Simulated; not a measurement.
**SiO₂ with one O vacancy: a line through an energy map**

Aim: follow the energy of SiO₂ with one O vacancy (17 atoms in the cell, cell charge +2) along one coordinate, shift of O12 across the path, along a normal, with the other held at path of O12 from its site (0) to the vacancy (1), 2.613 Å = 0.000.

Method: DFT LDA, scalar-relativistic, plane waves, PAW.

38 further runs of the same task are left out: 38 set aside as unsound or not needed.

## 1. The starting structure

It takes space group P3_121 (No. 152, trigonal). Conventional cell: a = 4.867 Å, b = 4.867 Å, c = 5.365 Å, α = 90.00°, β = 90.00°, γ = 120.00°. Si (site symmetry 2) has 4 O at 1.61 Å as nearest neighbours. O (site symmetry 1) is surrounded by 2 Si at 1.61 Å.

Structure file:

```cif
data_structure
_symmetry_space_group_name_H-M 'P3_121'
_symmetry_Int_Tables_number 152
_cell_length_a 4.8668
_cell_length_b 4.8668
_cell_length_c 5.3652
_cell_angle_alpha 90.000
_cell_angle_beta 90.000
_cell_angle_gamma 120.000
_cell_volume 110.05
loop_
_atom_site_label
_atom_site_type_symbol
_atom_site_symmetry_multiplicity
_atom_site_Wyckoff_symbol
_atom_site_fract_x
_atom_site_fract_y
_atom_site_fract_z
_atom_site_occupancy
Si1 Si 3 a 0.46469 0.00000 0.33333 1
O1 O 6 c 0.41113 0.27625 0.22132 1
```

It is the result of an earlier relaxation at this level (volume 12.23 Å³/atom; gap on the mesh: 5.83 eV).

## 2. What is varied

Atoms count from 1 in the order of the input.

An atom moved over a plane that holds its own site and a neighbouring vacancy.

- path of O12 from its site (0) to the vacancy (1), 2.613 Å: 11 values from −0.125 to 1.125
- shift of O12 across the path, along a normal: 9 values from −0.500 to 0.500 Å

Nothing else is relaxed (all other atoms held at the sites of the perfect crystal). Points are written as (first, second).

## 3. Point (0.000, −0.500 Å)

The input, input.yaml:

```yaml
crystal:
  lattice:
    - [-2.4333868794, 4.2147497096, 0.0]
    - [0.0, 0.0, 5.3651521237]
    - [7.3001606382, 4.2147497096, 0.0]
  atoms:
    - { symbol: Si, position: [0.7676536602, 0.3333333333, 0.2323463398] }
    - { symbol: Si, position: [0.2676536602, 0.3333333333, 0.7323463398] }
    - { symbol: Si, position: [0.4646926795, 0.6666666667, 0.0] }
    - { symbol: Si, position: [0.9646926795, 0.6666666667, 0.5] }
    - { symbol: Si, position: [0.2676536602, 0.0, 0.2676536602] }
    - { symbol: Si, position: [0.7676536602, 0.0, 0.7676536602] }
    - { symbol: O, position: [0.070688496, 0.2213245393, 0.2055640003] }
    - { symbol: O, position: [0.570688496, 0.2213245393, 0.7055640003] }
    - { symbol: O, position: [0.7730017524, 0.5546578727, 0.3618737519] }
    - { symbol: O, position: [0.2730017524, 0.5546578727, 0.8618737519] }
    - { symbol: O, position: [0.6563097516, 0.887991206, 0.9325622479] }
    - { symbol: O, position: [0.1727206008, 0.7740170046, 0.1255789507] }
    - { symbol: O, position: [0.7730017524, 0.7786754607, 0.6381262481] }
    - { symbol: O, position: [0.6563097516, 0.4453421273, 0.0674377521] }
    - { symbol: O, position: [0.1563097516, 0.4453421273, 0.5674377521] }
    - { symbol: O, position: [0.570688496, 0.112008794, 0.2944359997] }
    - { symbol: O, position: [0.070688496, 0.112008794, 0.7944359997] }
total_charge: 2
basis:
  ecutwfc: 420
kpoints:
  mp_grid: { grid: [4, 4, 2] }
hamiltonian:
  xc: lda
  pseudopotentials: { kind: paw, paw: { folder: soft_1 } }
scf:
  occupations: { method: gaussian, width: 0.05 }
output:
  forces: true
  stress: true
  eigenvalues: true
```

Launch:

```
$ dft run input.yaml --threads 4 --pin off --max-ram 8192MiB --backend cpu --events-out ev --progress --plain --runs-dir out
```

What it wrote (excerpt; [...] marks lines left out):

```text
Warning: <dir> the record states the generating functional pbe (its physics header spells it `PBE`), which answers neither for hamiltonian.xc's functional nor for the lda family's — results may be inconsistent (PPs are generated against a specific XC)
[...]
Warning: RAYON_NUM_THREADS=4 ignored (pool sized by the plan → 4); use --threads N
[...]
Pseudopotentials: kind: paw
Pseudopotential: Si, paw, valence charge 4, recommended cutoff 420 eV (normal), <dir>
Pseudopotential: O, paw, valence charge 6, recommended cutoff 420 eV (normal), <dir>
Functional definition: SPW92
[...]
Crystal: 17 atoms, lattice volume = 220.103 Å³
Basis set: ecut = 420 eV, 4289 PW (Γ)
Bands: 61, of which v1, the nominal top of the filled ones, is band 44 counted from 1 (43 counted from 0)
Symmetry: 1 space group operations
Space group: P1 (ITA 1), of the structure as read, at distance tolerance 6.0e-5 Å
k-points: 20 of 32 (time reversal used)
[...]
SCF iter   1: F=—  HF=-9800.778063 eV  |F-HF|=—  |Δ(HF+E_count)|=         —  Δρ=1.66e-1  dr2=6.14e1  ethr=3.10e-3  ⟨swp⟩=6.0  Hψ=5546  notcnv=0  defer=88
[...]
SCF iter  11: F=-9782.405989 eV  HF=-9782.405989 eV  |F-HF|=7.73e-8  |Δ(HF+E_count)|=   9.12e-8  Δρ=4.36e-6  dr2=9.24e-8  ethr=1.14e-10  ⟨swp⟩=13.8  Hψ=8296  notcnv=0
[...]
SCF converged after 11 iterations
Free energy (F): -9782.405989 eV
[...]
E sigma→0 (E₀):  -9782.404339 eV
Entropy (-TS):   -0.003299 eV (-0.194 meV/atom)
Fermi energy:    2.456949 eV
[...]
--- Forces (eV/Å), atoms counted from 1 ---
  atom   1  Si    -1.14105386    -0.63763675     0.75028638
  atom   2  Si     1.15052528     1.32359691    -0.36398373
  atom   3  Si     0.78078260    -1.47626484    -0.01910560
  atom   4  Si     2.22622469    -0.98305061    -2.91390239
  atom   5  Si    -3.68933733    -2.54456428     0.03445416
  atom   6  Si     0.99130746     0.52598779     1.28163806
  atom   7  O      0.95005569     0.95501069    -0.39445964
  atom   8  O     -0.31931430    -0.22858937    -0.00054712
[...]
--- Stress (GPa, compression-positive) ---
       -2.549407       0.778821       0.182730
        0.778820      -1.231656      -1.320228
        0.182729      -1.320230       0.406242
  P = ⅓ Tr σ = -1.1249 GPa (-11.249 kbar)
--- Band table (eV; the first three rows and the last of 20) ---
[...]
```

Wall time 4.5 s (4 threads of Intel Xeon Platinum 8488C (Sapphire Rapids), shared host); peak memory 0.68 GiB.

## 4. Grid point (0.000, −0.250 Å)

Edit input.yaml of step 3 so:

```diff
@@ -17,3 +17,3 @@
     - { symbol: O, position: [0.6563097516, 0.887991206, 0.9325622479] }
-    - { symbol: O, position: [0.1727206008, 0.7740170046, 0.1255789507] }
+    - { symbol: O, position: [0.2228611766, 0.7763462326, 0.1318525994] }
     - { symbol: O, position: [0.7730017524, 0.7786754607, 0.6381262481] }
@@ -37 +37,5 @@
   eigenvalues: true
+  write_density: true
+  write_potential: true
+  elf: true
+  volumetric_format: npy
```

Launch:

```
$ dft run input.yaml --threads 4 --pin off --max-ram 8192MiB --backend cpu --events-out ev --progress --plain --runs-dir out
```

What it wrote (excerpt; [...] marks lines left out):

```text
[...]
SCF converged after 14 iterations
Free energy (F): -9783.188161 eV
[...]
E sigma→0 (E₀):  -9783.185428 eV
Entropy (-TS):   -0.005467 eV (-0.322 meV/atom)
Fermi energy:    2.397322 eV
[...]
--- Forces (eV/Å), atoms counted from 1 ---
  atom   1  Si    -1.01693220    -0.96044639     0.63149488
  atom   2  Si     1.16376250     1.34518277    -0.27949001
  atom   3  Si     0.30329827    -0.66621009    -0.08757594
  atom   4  Si     2.26322744    -0.90862518    -2.82002663
  atom   5  Si    -3.77695568    -1.39799729     0.47908958
  atom   6  Si     1.04053887     0.51066949     1.20852470
  atom   7  O      0.86977285     0.92634926    -0.71628770
  atom   8  O     -0.32943134    -0.21878178    -0.01430791
[...]
--- Stress (GPa, compression-positive) ---
       -1.296160       0.187571       0.746234
        0.187571       0.942115      -0.771083
        0.746234      -0.771083       0.842812
  P = ⅓ Tr σ = 0.1629 GPa (1.629 kbar)
--- Band table (eV; the first three rows and the last of 20) ---
[...]
```

Run time: 6.1 s. Hardware: 4 threads of Intel Xeon Platinum 8488C (Sapphire Rapids), shared host; peak memory 0.68 GiB.

Density in a lattice plane of the grid's cell (edges 5.37 and 8.43 Å, at 0.768 of the third edge), which holds Si and O.

Ten even steps from '0' (0.01 e/Å³) to '9' (7.97 e/Å³):
```
0000000000000122
0000000000000121
0000000000000001
0000000000000000
0000000000000000
0000000000012310
0000000000039831
0000000000026520
0000000000001100
0000000000000000
0000000011100000
0000000146310000
0000000279510000
0000000123100000
0000000000000000
0000000000000000
0000000100000000
0000001210000000
0000001210000000
0000000000000000
```
Columns run along the first of these edges and rows up along the second, over one cell in 16 and 20 even steps from the bottom left corner. Atoms in the plane (fractional): Si at (0.33, 0.23), Si at (0.00, 0.77), O at (0.55, 0.36), O at (0.78, 0.64).

ELF in the same plane.

Values, 12 rows by 8 columns:
```
0.74 0.11 0.01 0.11 0.14 0.06 0.67 0.81
0.32 0.14 0.10 0.02 0.00 0.02 0.23 0.65
0.28 0.32 0.41 0.21 0.01 0.27 0.54 0.46
0.28 0.38 0.53 0.20 0.03 0.76 0.63 0.83
0.21 0.07 0.14 0.02 0.05 0.65 0.78 0.77
0.04 0.00 0.00 0.06 0.36 0.23 0.33 0.36
0.04 0.16 0.05 0.50 0.81 0.81 0.37 0.03
0.41 0.52 0.24 0.65 0.70 0.79 0.54 0.02
0.31 0.42 0.18 0.21 0.58 0.52 0.13 0.02
0.04 0.12 0.12 0.53 0.56 0.11 0.01 0.01
0.05 0.02 0.30 0.80 0.81 0.43 0.04 0.19
0.71 0.04 0.21 0.79 0.77 0.15 0.43 0.82
```
Columns run along the first of these edges and rows up along the second, over one cell in 8 and 12 even steps from the bottom left corner. Atoms in the plane (fractional): Si at (0.33, 0.23), Si at (0.00, 0.77), O at (0.55, 0.36), O at (0.78, 0.64).

Both are smooth fields of the valence electrons: close to the nuclei they are not physical.

Maxima of ELF outside the ion cores: 0.89 beside O, off the lines to its neighbours, 0.6 Å from O; 0.87 on the O–Si line, 0.7 Å from O; 0.87 on the Si–Si line, 1.0 Å from Si.

## 5. Grid point (0.000, −0.125 Å)

Edit input.yaml of step 4 so:

```diff
@@ -17,3 +17,3 @@
     - { symbol: O, position: [0.6563097516, 0.887991206, 0.9325622479] }
-    - { symbol: O, position: [0.2228611766, 0.7763462326, 0.1318525994] }
+    - { symbol: O, position: [0.2479314645, 0.7775108466, 0.1349894238] }
     - { symbol: O, position: [0.7730017524, 0.7786754607, 0.6381262481] }
```

Launch:

```
$ dft run input.yaml --threads 4 --pin off --max-ram 8192MiB --backend cpu --events-out ev --progress --plain --runs-dir out
```

What it wrote (excerpt; [...] marks lines left out):

```text
Warning: <dir> the record states the generating functional pbe (its physics header spells it `PBE`), which answers neither for hamiltonian.xc's functional nor for the lda family's — results may be inconsistent (PPs are generated against a specific XC)
[...]
Warning: RAYON_NUM_THREADS=4 ignored (pool sized by the plan → 4); use --threads N
[...]
Pseudopotentials: kind: paw
Pseudopotential: Si, paw, valence charge 4, recommended cutoff 420 eV (normal), <dir>
Pseudopotential: O, paw, valence charge 6, recommended cutoff 420 eV (normal), <dir>
Functional definition: SPW92
[...]
Crystal: 17 atoms, lattice volume = 220.103 Å³
Basis set: ecut = 420 eV, 4289 PW (Γ)
Bands: 61, of which v1, the nominal top of the filled ones, is band 44 counted from 1 (43 counted from 0)
Symmetry: 1 space group operations
Space group: P1 (ITA 1), of the structure as read, at distance tolerance 6.0e-5 Å
k-points: 20 of 32 (time reversal used)
[...]
SCF iter   1: F=—  HF=-9802.328693 eV  |F-HF|=—  |Δ(HF+E_count)|=         —  Δρ=1.68e-1  dr2=6.30e1  ethr=3.10e-3  ⟨swp⟩=6.0  Hψ=5549  notcnv=0  defer=113
[...]
SCF iter  14: F=-9783.345110 eV  HF=-9783.345110 eV  |F-HF|=1.86e-8  |Δ(HF+E_count)|=   1.88e-8  Δρ=2.33e-6  dr2=2.18e-8  ethr=1.14e-10  ⟨swp⟩=21.7  Hψ=12523  notcnv=0
[...]
SCF converged after 14 iterations
Free energy (F): -9783.345110 eV
[...]
E sigma→0 (E₀):  -9783.341463 eV
Entropy (-TS):   -0.007294 eV (-0.429 meV/atom)
Fermi energy:    2.369446 eV
[...]
--- Forces (eV/Å), atoms counted from 1 ---
  atom   1  Si    -0.93386290    -1.10968397     0.57473837
  atom   2  Si     1.15537543     1.35245659    -0.22764998
  atom   3  Si    -0.32168065    -0.27395065    -0.30714551
  atom   4  Si     2.25679135    -0.88103068    -2.75995883
  atom   5  Si    -3.66800683    -0.88191069     0.76008739
  atom   6  Si     1.03612501     0.48731322     1.18056976
  atom   7  O      0.80148108     0.92337977    -0.86709844
  atom   8  O     -0.32957711    -0.20684737    -0.02823555
[...]
--- Stress (GPa, compression-positive) ---
       -0.106569      -0.057013       1.277863
       -0.057013       1.748178      -0.512955
        1.277863      -0.512954       1.277202
  P = ⅓ Tr σ = 0.9729 GPa (9.729 kbar)
--- Band table (eV; the first three rows and the last of 20) ---
[...]
```

Wall time 5.7 s (4 threads of Intel Xeon Platinum 8488C (Sapphire Rapids), shared host); peak memory 0.71 GiB.

Density in a lattice plane of the grid's cell (edges 5.37 and 8.43 Å, at 0.248 of the third edge), which holds Si and O.

Ten even steps from ' ' (0.01 e/Å³) to '@' (7.33 e/Å³):
```
                ......          
              ..==**--..        
              ::##@@++..        
              ..::--..          
                                
                                
            ....                
            ::--::              
            ::==--..            
              ....              
                                
                                
                                
                                
                                
                      ..::--..  
                      ==@@%%--..
                      --****::  
                        ....    
                                
```
Columns run along the first of these edges and rows up along the second, over one cell in 16 and 20 even steps from the bottom left corner. Atoms in the plane (fractional): Si at (0.33, 0.73), Si at (0.00, 0.27), O at (0.55, 0.86), O at (0.78, 0.13).

ELF in the same plane.

Ten even steps from ' ' (0.00) to '@' (0.84):
```
            ==##@@@@%%++..      
..--==::  ..**@@%%##@@@@++      
++####++::::##@@##++@@@@**    ..
**##%%##==..++@@@@@@@@@@++    ::
++******--::::==******==..    ::
::--==--....::--::..          ..
  ........++@@@@%%++::          
        --##@@@@@@%%**--..      
        ==%%@@@@@@%%##==::..    
        --%%@@@@@@##++==----::..
--..      --**##**==::--==++++++
##==::        ....  ..::==##%%%%
++==--::..            ..--##@@%%
==::--==--::..        ::==**++==
--::++******--      --**##%%##--
::--**%%%%##==    ::##@@@@@@@@##
--::==**##++::    ==@@@@++++@@%%
::  ..----..      --%%@@####@@%%
..                ..==##@@@@%%++
              ::==--::..::--::..
```
Columns run along the first of these edges and rows up along the second, over one cell in 16 and 20 even steps from the bottom left corner. Atoms in the plane (fractional): Si at (0.33, 0.73), Si at (0.00, 0.27), O at (0.55, 0.86), O at (0.78, 0.13).

Both are smooth fields of the valence electrons: close to the nuclei they are not physical.

Maxima of ELF outside the ion cores: 0.88 beside O, off the lines to its neighbours, 0.7 Å from O; 0.87 on the O–Si line, 0.7 Å from O; 0.86 on the Si–Si line, 1.0 Å from Si.

## 6. Point (0.000, 0.000 Å)

Edit input.yaml of step 5 so:

```diff
@@ -17,3 +17,3 @@
     - { symbol: O, position: [0.6563097516, 0.887991206, 0.9325622479] }
-    - { symbol: O, position: [0.2479314645, 0.7775108466, 0.1349894238] }
+    - { symbol: O, position: [0.2730017524, 0.7786754607, 0.1381262481] }
     - { symbol: O, position: [0.7730017524, 0.7786754607, 0.6381262481] }
```

Launch:

```
$ dft run input.yaml --threads 4 --pin off --max-ram 8192MiB --backend cpu --events-out ev --progress --plain --runs-dir out
```

What it wrote (excerpt; [...] marks lines left out):

```text
[...]
SCF converged after 16 iterations
Free energy (F): -9783.349968 eV
[...]
E sigma→0 (E₀):  -9783.345398 eV
Entropy (-TS):   -0.009139 eV (-0.538 meV/atom)
Fermi energy:    2.346302 eV
[...]
--- Forces (eV/Å), atoms counted from 1 ---
  atom   1  Si    -0.84379160    -1.25118251     0.52089878
  atom   2  Si     1.13877915     1.35547601    -0.17994125
  atom   3  Si    -1.22543578     0.03208752    -0.66735465
  atom   4  Si     2.23787470    -0.85993634    -2.69902722
  atom   5  Si    -3.50027460    -0.45722450     1.02620819
  atom   6  Si     1.02286946     0.45901276     1.16042819
  atom   7  O      0.71961956     0.92744177    -1.00738234
  atom   8  O     -0.32740039    -0.19411331    -0.04076547
[...]
--- Stress (GPa, compression-positive) ---
        1.389033      -0.215242       1.953552
       -0.215242       2.336351      -0.276082
        1.953552      -0.276082       1.824552
  P = ⅓ Tr σ = 1.8500 GPa (18.500 kbar)
--- Band table (eV; the first three rows and the last of 20) ---
[...]
```

Run time: 6.1 s. Hardware: 4 threads of Intel Xeon Platinum 8488C (Sapphire Rapids), shared host; peak memory 0.71 GiB.

## 7. Point (0.000, 0.125 Å)

Edit input.yaml of step 6 so:

```diff
@@ -17,3 +17,3 @@
     - { symbol: O, position: [0.6563097516, 0.887991206, 0.9325622479] }
-    - { symbol: O, position: [0.2730017524, 0.7786754607, 0.1381262481] }
+    - { symbol: O, position: [0.2980720403, 0.7798400747, 0.1412630725] }
     - { symbol: O, position: [0.7730017524, 0.7786754607, 0.6381262481] }
```

Launch:

```
$ dft run input.yaml --threads 4 --pin off --max-ram 8192MiB --backend cpu --events-out ev --progress --plain --runs-dir out
```

What it wrote (excerpt; [...] marks lines left out):

```text
Warning: <dir> the record states the generating functional pbe (its physics header spells it `PBE`), which answers neither for hamiltonian.xc's functional nor for the lda family's — results may be inconsistent (PPs are generated against a specific XC)
[...]
Warning: RAYON_NUM_THREADS=4 ignored (pool sized by the plan → 4); use --threads N
[...]
Pseudopotentials: kind: paw
Pseudopotential: Si, paw, valence charge 4, recommended cutoff 420 eV (normal), <dir>
Pseudopotential: O, paw, valence charge 6, recommended cutoff 420 eV (normal), <dir>
Functional definition: SPW92
[...]
Crystal: 17 atoms, lattice volume = 220.103 Å³
Basis set: ecut = 420 eV, 4289 PW (Γ)
Bands: 61, of which v1, the nominal top of the filled ones, is band 44 counted from 1 (43 counted from 0)
Symmetry: 1 space group operations
Space group: P1 (ITA 1), of the structure as read, at distance tolerance 6.0e-5 Å
k-points: 20 of 32 (time reversal used)
[...]
SCF iter   1: F=—  HF=-9802.675907 eV  |F-HF|=—  |Δ(HF+E_count)|=         —  Δρ=1.70e-1  dr2=6.42e1  ethr=3.10e-3  ⟨swp⟩=6.0  Hψ=5548  notcnv=0  defer=112
[...]
SCF iter  15: F=-9783.218270 eV  HF=-9783.218270 eV  |F-HF|=7.58e-8  |Δ(HF+E_count)|=   6.82e-8  Δρ=3.63e-6  dr2=9.77e-8  ethr=1.14e-10  ⟨swp⟩=20.9  Hψ=12893  notcnv=0
[...]
SCF converged after 15 iterations
Free energy (F): -9783.218270 eV
[...]
E sigma→0 (E₀):  -9783.212978 eV
Entropy (-TS):   -0.010585 eV (-0.623 meV/atom)
Fermi energy:    2.330044 eV
[...]
--- Forces (eV/Å), atoms counted from 1 ---
  atom   1  Si    -0.75067176    -1.38565592     0.47048817
  atom   2  Si     1.11419642     1.34857215    -0.14913091
  atom   3  Si    -2.35953971     0.19230762    -1.15401396
  atom   4  Si     2.20918090    -0.84266244    -2.64102287
  atom   5  Si    -3.31991001    -0.12987208     1.22981894
  atom   6  Si     1.00435725     0.43146173     1.14967749
  atom   7  O      0.62635558     0.93838701    -1.13797053
  atom   8  O     -0.32294725    -0.18429812    -0.04643423
[...]
--- Stress (GPa, compression-positive) ---
        3.054334      -0.231720       2.713983
       -0.231720       2.738016      -0.037639
        2.713982      -0.037639       2.442608
  P = ⅓ Tr σ = 2.7450 GPa (27.450 kbar)
--- Band table (eV; the first three rows and the last of 20) ---
[...]
```

Run time: 6 s. Hardware: 4 threads of Intel Xeon Platinum 8488C (Sapphire Rapids), shared host; peak memory 0.71 GiB.

## 8. The run at (0.000, 0.250 Å)

Edit input.yaml of step 7 so:

```diff
@@ -17,3 +17,3 @@
     - { symbol: O, position: [0.6563097516, 0.887991206, 0.9325622479] }
-    - { symbol: O, position: [0.2980720403, 0.7798400747, 0.1412630725] }
+    - { symbol: O, position: [0.3231423282, 0.7810046887, 0.1443998968] }
     - { symbol: O, position: [0.7730017524, 0.7786754607, 0.6381262481] }
```

Launch:

```
$ dft run input.yaml --threads 4 --pin off --max-ram 8192MiB --backend cpu --events-out ev --progress --plain --runs-dir out
```

What it wrote (excerpt; [...] marks lines left out):

```text
[...]
SCF converged after 15 iterations
Free energy (F): -9782.972878 eV
[...]
E sigma→0 (E₀):  -9782.967184 eV
Entropy (-TS):   -0.011387 eV (-0.670 meV/atom)
Fermi energy:    2.320977 eV
[...]
--- Forces (eV/Å), atoms counted from 1 ---
  atom   1  Si    -0.65748623    -1.51284065     0.42395786
  atom   2  Si     1.08221265     1.32832006    -0.14367568
  atom   3  Si    -3.59889976     0.16125521    -1.71853723
  atom   4  Si     2.17387395    -0.82633903    -2.58872869
  atom   5  Si    -3.18180605     0.11677891     1.32271574
  atom   6  Si     0.98167070     0.40832074     1.14906861
  atom   7  O      0.52429091     0.95531258    -1.25831364
  atom   8  O     -0.31616104    -0.17974822    -0.04271315
[...]
--- Stress (GPa, compression-positive) ---
        4.688222      -0.052831       3.464981
       -0.052831       3.013815       0.238585
        3.464980       0.238583       3.082446
  P = ⅓ Tr σ = 3.5948 GPa (35.948 kbar)
--- Band table (eV; the first three rows and the last of 20) ---
[...]
```

It took 6.3 s on 4 threads of Intel Xeon Platinum 8488C (Sapphire Rapids), shared host; peak memory 0.68 GiB.

(Continued in part 2 of 2.)
